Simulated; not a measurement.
**CH4AsB: one molecule under many settings**

Aim: run CH4AsB under a spread of inputs, and see what each costs and gives.

Program: an electronic-structure code, Gaussian basis. Level of theory: the settings change from run to run. These are calculated values, not measurements.

**1. The geometry**

The geometry comes from an earlier relaxation with PBE0-D4 in a triple-zeta def2 set; it is a stationary point, not always the lowest conformer.

7 atoms, charge 0, spin multiplicity 1.

Atoms are counted from 1 here; the program's logs count them from 0.

Bond lengths: B1–C2 1.503 Å, B1–As3 1.997 Å, B1–H4 1.185 Å, C2–As3 2.054 Å, C2–H5 1.087 Å, C2–H6 1.088 Å, As3–H7 1.532 Å. Angles: C2–B1–As3 70.3°, C2–B1–H4 143.2°, As3–B1–H4 142.8°, B1–C2–As3 66.2°, B1–C2–H5 122.8°, B1–C2–H6 119.5°, As3–C2–H5 124.4°, As3–C2–H6 102.1°, H5–C2–H6 112.4°, B1–As3–C2 43.5°, B1–As3–H7 84.2°, C2–As3–H7 97.1°.

Geometry (Å):

```xyz
7

B    -0.70242   -0.01455   -0.57645
C     0.01084    0.53395    0.62748
As    1.27158   -0.16349   -0.83702
H    -1.73901   -0.45288   -0.94710
H    -0.08210    0.09602    1.61814
H     0.26723    1.59047    0.66390
H     1.03508   -1.65752   -0.59465
```

**2. B3LYP5/def2-SVPD**

Options: coordinates scaled by 0.96, density fitting with cc-pVTZ-jkfit.

The input, in.yaml:

```yaml
crystal:
  periodic: [false, false, false]
  atoms:
    - {symbol: B, position_ang: [-0.674327, -0.013965, -0.553389]}
    - {symbol: C, position_ang: [0.010407, 0.512593, 0.602376]}
    - {symbol: As, position_ang: [1.220718, -0.156951, -0.803537]}
    - {symbol: H, position_ang: [-1.669447, -0.434768, -0.909214]}
    - {symbol: H, position_ang: [-0.078812, 0.092180, 1.553413]}
    - {symbol: H, position_ang: [0.256539, 1.526847, 0.637346]}
    - {symbol: H, position_ang: [0.993674, -1.591216, -0.570866]}
basis:
  gaussian: {orbitals: def2-SVPD, fitting: {mean_field: cc-pVTZ-jkfit}}
hamiltonian: {xc: {name: B3LYP5}}
output: {forces: true}
```

Command:

```console
dft run in.yaml --threads 2 --pin off --events-out ev --progress --plain --max-ram 4352MiB
```

Output:

```text
Functional definition: B3LYP5
  name "B3LYP5"
  cite "Stephens, Devlin, Chabalowski & Frisch, J. Phys. Chem. 98, 11623 (1994) doi:10.1021/j100096a001"
  cite "Becke, Phys. Rev. A 38, 3098 (1988) doi:10.1103/PhysRevA.38.3098"
  cite "Lee, Yang & Parr, Phys. Rev. B 37, 785 (1988) doi:10.1103/PhysRevB.37.785"
  cite "Vosko, Wilk & Nusair, Can. J. Phys. 58, 1200 (1980) doi:10.1139/p80-159"
  parameter a0 = 0.2
  parameter ax = 0.72
  parameter ac = 0.81
  exchange = (1 - a0 - ax)*slater_x + ax*b88_x + a0*exact_x
  correlation = (1 - ac)*vwn5_c + ac*lyp_c
485 factors; integrals over basis functions are off by at most 1.2e-1 eV
mean field evaluation 1: about -62598.1420 eV, gradient 5.4e1 eV
mean field evaluation 2: about -62585.9978 eV, gradient 8.0e1 eV
mean field evaluation 4: about -62605.4651 eV, gradient 4.1e0 eV
mean field evaluation 8: about -62605.5195 eV, gradient 5.6e-2 eV
mean field -62605.51950689 eV, -2300.7104063331 hartree, gradient 5.0e-5 eV, S^2 0.000000; 0 other end points of the search recorded, 0 dependent functions left out
the calculation of the forces begins
reference -62605.51973645 eV, -2300.7104147690 hartree; 24, 24 occupied and 86, 86 virtual orbitals, 485 factors
Total energy: -62605.51973645 eV, -2300.7104147690 hartree
Atom 0 at    -0.674327    -0.013965    -0.553389 Å, force    -1.247253    -0.133603    -1.150303 eV/Å
Atom 1 at     0.010407     0.512593     0.602376 Å, force     0.117866     0.174308     0.739777 eV/Å
Atom 2 at     1.220718    -0.156951    -0.803537 Å, force     2.421889     0.650304    -1.328806 eV/Å
Atom 3 at    -1.669447    -0.434768    -0.909214 Å, force    -1.350661    -0.573450    -0.483770 eV/Å
Atom 4 at    -0.078812     0.092180     1.553413 Å, force    -0.231241    -0.763004     1.895261 eV/Å
Atom 5 at     0.256539     1.526847     0.637346 Å, force     0.414002     1.967859     0.171405 eV/Å
Atom 6 at     0.993674    -1.591216    -0.570866 Å, force    -0.124601    -1.322415     0.156437 eV/Å
Dipole moment:    -0.093351     0.043962     0.137359 e Å
```

Wall time 0.8 s (2 threads of Intel Xeon 6975P-C, shared host).

Largest force 2.838 eV/Å, dipole 0.83 D.

**3. SVWN5/aug-cc-pVTZ**

Set apart from the defaults: multiplicity 3, relativity set to none.

The input, in.yaml:

```yaml
crystal:
  periodic: [false, false, false]
  atoms:
    - {symbol: B, position_ang: [-0.702424, -0.014547, -0.576446]}
    - {symbol: C, position_ang: [0.010841, 0.533951, 0.627475]}
    - {symbol: As, position_ang: [1.271581, -0.163491, -0.837018]}
    - {symbol: H, position_ang: [-1.739007, -0.452883, -0.947098]}
    - {symbol: H, position_ang: [-0.082096, 0.096021, 1.618138]}
    - {symbol: H, position_ang: [0.267229, 1.590466, 0.663902]}
    - {symbol: H, position_ang: [1.035077, -1.657516, -0.594652]}
basis:
  gaussian: {orbitals: aug-cc-pVTZ}
magnetization: {spin_polarized: true, initial_magnetization: 2}
hamiltonian: {xc: {name: SVWN5}, pseudopotentials: {relativity: none}}
```

Same command.

Output:

```text
Functional definition: SVWN5
  name "SVWN5"
  cite "Dirac, Proc. Camb. Phil. Soc. 26, 376 (1930) doi:10.1017/S0305004100016108"
  cite "Slater, Phys. Rev. 81, 385 (1951) doi:10.1103/PhysRev.81.385"
  cite "Vosko, Wilk & Nusair, Can. J. Phys. 58, 1200 (1980) doi:10.1139/p80-159"
  exchange = slater_x
  correlation = vwn5_c
1105 factors; their error is unknown
mean field evaluation 1: about -62488.3128 eV, gradient 6.3e1 eV
mean field evaluation 2: about -62341.2691 eV, gradient 1.3e2 eV
mean field evaluation 4: about -62506.8909 eV, gradient 1.9e1 eV
mean field evaluation 8: about -62509.7424 eV, gradient 2.3e-1 eV
mean field evaluation 16: about -62509.7161 eV, gradient 4.6e-3 eV
mean field evaluation 32: about -62509.6771 eV, gradient 2.5e0 eV
mean field -62509.71609814 eV, -2297.1896959993 hartree, gradient 2.3e-5 eV, S^2 2.004837; 6 other end points of the search recorded, 0 dependent functions left out
reference -62509.71617642 eV, -2297.1896988762 hartree; 25, 23 occupied and 218, 220 virtual orbitals, 1105 factors
Total energy: -62509.71617642 eV, -2297.1896988762 hartree
```

Run time: 3.9 s. Hardware: 2 threads of Intel Xeon 6975P-C, shared host; peak memory 0.58 GiB.

⟨S²⟩ 2.005.

**4. r2SCANh/aug-cc-pVTZ**

in.yaml: that of step 3 with these lines changed.

```diff
@@ -12,3 +12,3 @@
   gaussian: {orbitals: aug-cc-pVTZ}
-magnetization: {spin_polarized: true, initial_magnetization: 2}
-hamiltonian: {xc: {name: SVWN5}, pseudopotentials: {relativity: none}}
+hamiltonian: {xc: {name: r2SCANh}}
+output: {forces: true}
```

Launched as before.

Output:

```text
Functional definition: r2SCANh
  name "r2SCANh"
  cite "Bursch, Neugebauer, Ehlert & Grimme, J. Chem. Phys. 156, 134105 (2022) doi:10.1063/5.0086040"
  cite "Furness, Kaplan, Ning, Perdew & Sun, J. Phys. Chem. Lett. 11, 8208 (2020) doi:10.1021/acs.jpclett.0c02405"
  cite "Furness, Kaplan, Ning, Perdew & Sun, J. Phys. Chem. Lett. 11, 9248 (2020) doi:10.1021/acs.jpclett.0c03077"
  parent r2scan
  parameter a = 0.1
  parameter k0 = 0.174
  parameter k1 = 0.065
  parameter a1 = 4.9479
  exchange = (1 - a)*r2scan_x(k0 = k0, k1 = k1, a1 = a1) + a*exact_x
  correlation = r2scan_c
1118 factors; their error is unknown
mean field evaluation 1: about -62608.1523 eV, gradient 6.4e1 eV
mean field evaluation 2: about -62586.7660 eV, gradient 9.8e1 eV
mean field evaluation 4: about -62618.2454 eV, gradient 7.9e0 eV
mean field evaluation 8: about -62618.4297 eV, gradient 1.7e-1 eV
mean field evaluation 16: about -62618.5250 eV, gradient 9.0e-4 eV
mean field -62618.52502504 eV, -2301.1883503095 hartree, gradient 3.5e-5 eV, S^2 0.000000; 0 other end points of the search recorded, 0 dependent functions left out
the calculation of the forces begins
reference -62618.52504303 eV, -2301.1883509706 hartree; 24, 24 occupied and 219, 219 virtual orbitals, 1118 factors
Total energy: -62618.52504303 eV, -2301.1883509706 hartree
Atom 0 at    -0.702424    -0.014547    -0.576446 Å, force    -0.050357    -0.030027     0.046067 eV/Å
Atom 1 at     0.010841     0.533951     0.627475 Å, force    -0.061636     0.077154     0.039605 eV/Å
Atom 2 at     1.271581    -0.163491    -0.837018 Å, force     0.032305    -0.096788    -0.017077 eV/Å
Atom 3 at    -1.739007    -0.452883    -0.947098 Å, force     0.073372     0.044532     0.017559 eV/Å
Atom 4 at    -0.082096     0.096021     1.618138 Å, force     0.026297     0.027383    -0.081318 eV/Å
Atom 5 at     0.267229     1.590466     0.663902 Å, force    -0.028580    -0.098976     0.006776 eV/Å
Atom 6 at     1.035077    -1.657516    -0.594652 Å, force     0.008598     0.076723    -0.011612 eV/Å
Dipole moment:    -0.125677     0.049762     0.141828 e Å
```

Run time: 4.9 s. Hardware: 2 threads of Intel Xeon 6975P-C, shared host; peak memory 0.67 GiB.

Largest force 0.106 eV/Å, dipole 0.94 D.

**5. BHLYP/cc-pVTZ**

Options: charge +1, multiplicity 2, coordinates scaled by 0.96.

The input, in.yaml:

```yaml
crystal:
  periodic: [false, false, false]
  atoms:
    - {symbol: B, position_ang: [-0.674327, -0.013965, -0.553389]}
    - {symbol: C, position_ang: [0.010407, 0.512593, 0.602376]}
    - {symbol: As, position_ang: [1.220718, -0.156951, -0.803537]}
    - {symbol: H, position_ang: [-1.669447, -0.434768, -0.909214]}
    - {symbol: H, position_ang: [-0.078812, 0.092180, 1.553413]}
    - {symbol: H, position_ang: [0.256539, 1.526847, 0.637346]}
    - {symbol: H, position_ang: [0.993674, -1.591216, -0.570866]}
basis:
  gaussian: {orbitals: cc-pVTZ}
total_charge: 1
magnetization: {spin_polarized: true, initial_magnetization: 1}
hamiltonian: {xc: {name: BHLYP}}
```

The command is unchanged.

Output:

```text
Functional definition: BHLYP
  name "BHLYP"
  cite "Becke, J. Chem. Phys. 98, 1372 (1993) doi:10.1063/1.464304"
  cite "Becke, Phys. Rev. A 38, 3098 (1988) doi:10.1103/PhysRevA.38.3098"
  cite "Lee, Yang & Parr, Phys. Rev. B 37, 785 (1988) doi:10.1103/PhysRevB.37.785"
  parameter a = 0.5
  exchange = (1 - a)*b88_x + a*exact_x
  correlation = lyp_c
1114 factors; their error is unknown
mean field evaluation 1: about -62596.4848 eV, gradient 4.9e1 eV
mean field evaluation 2: about -62583.9373 eV, gradient 6.2e1 eV
mean field evaluation 4: about -62608.0615 eV, gradient 3.6e0 eV
mean field evaluation 8: about -62608.2278 eV, gradient 4.3e-1 eV
mean field evaluation 16: about -62609.1145 eV, gradient 4.0e-2 eV
mean field evaluation 32: about -62608.6459 eV, gradient 4.3e0 eV
mean field -62609.11455305 eV, -2300.8425218423 hartree, gradient 2.7e-5 eV, S^2 0.757072; 2 other end points of the search recorded, 0 dependent functions left out
reference -62609.11470511 eV, -2300.8425274305 hartree; 24, 23 occupied and 135, 136 virtual orbitals, 1114 factors
Total energy: -62609.11470511 eV, -2300.8425274305 hartree
```

Run time: 3.9 s. Hardware: 2 threads of Intel Xeon 6975P-C, shared host; peak memory 0.45 GiB.

⟨S²⟩ 0.757.

**6. B97M-V/ANO-RCC-VTZP**

Set apart from the defaults: unrestricted orbitals, high accuracy, the search for lower states set to light.

The input, in.yaml:

```yaml
crystal:
  periodic: [false, false, false]
  atoms:
    - {symbol: B, position_ang: [-0.702424, -0.014547, -0.576446]}
    - {symbol: C, position_ang: [0.010841, 0.533951, 0.627475]}
    - {symbol: As, position_ang: [1.271581, -0.163491, -0.837018]}
    - {symbol: H, position_ang: [-1.739007, -0.452883, -0.947098]}
    - {symbol: H, position_ang: [-0.082096, 0.096021, 1.618138]}
    - {symbol: H, position_ang: [0.267229, 1.590466, 0.663902]}
    - {symbol: H, position_ang: [1.035077, -1.657516, -0.594652]}
basis:
  gaussian: {orbitals: ANO-RCC-VTZP}
magnetization: {spin_polarized: true, initial_magnetization: 0}
hamiltonian: {xc: {name: B97M-V}}
accuracy: high
scf: {lower_state_search: light}
output: {forces: true}
```

The command is unchanged.

Output:

```text
Functional definition: B97M-V
  name "B97M-V"
  cite "Mardirossian & Head-Gordon, J. Chem. Phys. 142, 074111 (2015) doi:10.1063/1.4907719"
  cite "Becke, J. Chem. Phys. 107, 8554 (1997) doi:10.1063/1.475007"
  cite "Vydrov & Van Voorhis, J. Chem. Phys. 133, 244103 (2010) doi:10.1063/1.3521275"
  # Of w^i u^j: cxij and so on, Table III.
  parameter cx00 = 1.000
  parameter cx01 = 1.308
  parameter cx02 = 1.901
  parameter cx10 = 0.416
  parameter cx11 = 3.070
  parameter css00 = 1.000
  parameter css02 = -1.855
  parameter css10 = -5.668
  parameter css32 = -20.497
  parameter css42 = -20.364
  parameter cos00 = 1.000
  parameter cos01 = 1.573
  parameter cos03 = -6.298
  parameter cos10 = 2.535
  parameter cos32 = -6.427
  parameter b = 6.0
  parameter c = 0.01
  gx(w, u) = cx00 + cx01*u + cx02*u^2 + (cx10 + cx11*u)*w
  gss(w, u) = css00 + css02*u^2 + css10*w + (css32*w^3 + css42*w^4)*u^2
  gos(w, u) = cos00 + cos01*u + cos03*u^3 + cos10*w + cos32*w^3*u^2
  exchange = spin_sum(e_x_unif_s*gx(b97_w, b97_u_x))
  correlation = spin_sum(e_c_pw_mod_same_spin*gss(b97_w, b97_u_same))
      + integral(e_c_pw_mod_opposite_spin*gos(b97_w_opposite, b97_u_opposite)) + vv10(b, c)
2966 factors; integrals over basis functions are off by at most 4.2e-9 eV
mean field evaluation 1: about -63275.3075 eV, gradient 4.0e1 eV
mean field evaluation 2: about -63253.0439 eV, gradient 6.7e1 eV
mean field evaluation 4: about -63283.4822 eV, gradient 6.2e0 eV
mean field evaluation 8: about -63283.7417 eV, gradient 1.0e-1 eV
mean field evaluation 16: about -63283.7418 eV, gradient 1.6e-5 eV
mean field -63283.74176975 eV, -2325.6346147773 hartree, gradient 3.1e-8 eV, S^2 0.000000; 0 other end points of the search recorded, 0 dependent functions left out
the calculation of the forces begins
reference -63283.74177895 eV, -2325.6346151156 hartree; 24, 24 occupied and 135, 135 virtual orbitals, 2966 factors
Total energy: -63283.74177895 eV, -2325.6346151156 hartree
Relativity: scalar
Atom 0 at    -0.702424    -0.014547    -0.576446 Å, force     0.036228     0.020689     0.050889 eV/Å
Atom 1 at     0.010841     0.533951     0.627475 Å, force    -0.048175     0.036536     0.072035 eV/Å
Atom 2 at     1.271581    -0.163491    -0.837018 Å, force    -0.071610    -0.037077     0.005835 eV/Å
Atom 3 at    -1.739007    -0.452883    -0.947098 Å, force     0.094054     0.043325     0.040481 eV/Å
Atom 4 at    -0.082096     0.096021     1.618138 Å, force     0.020636     0.109472    -0.165257 eV/Å
Atom 5 at     0.267229     1.590466     0.663902 Å, force    -0.048015    -0.215040     0.000361 eV/Å
Atom 6 at     1.035077    -1.657516    -0.594652 Å, force     0.016883     0.042095    -0.004345 eV/Å
Dipole moment:    -0.080590     0.077825     0.122715 e Å
```

It took 2 min on 2 threads of Intel Xeon 6975P-C, shared host; peak memory 1.4 GiB.

Largest force 0.220 eV/Å, dipole 0.80 D, ⟨S²⟩ 0.000.

(Continued in part 2 of 2.)
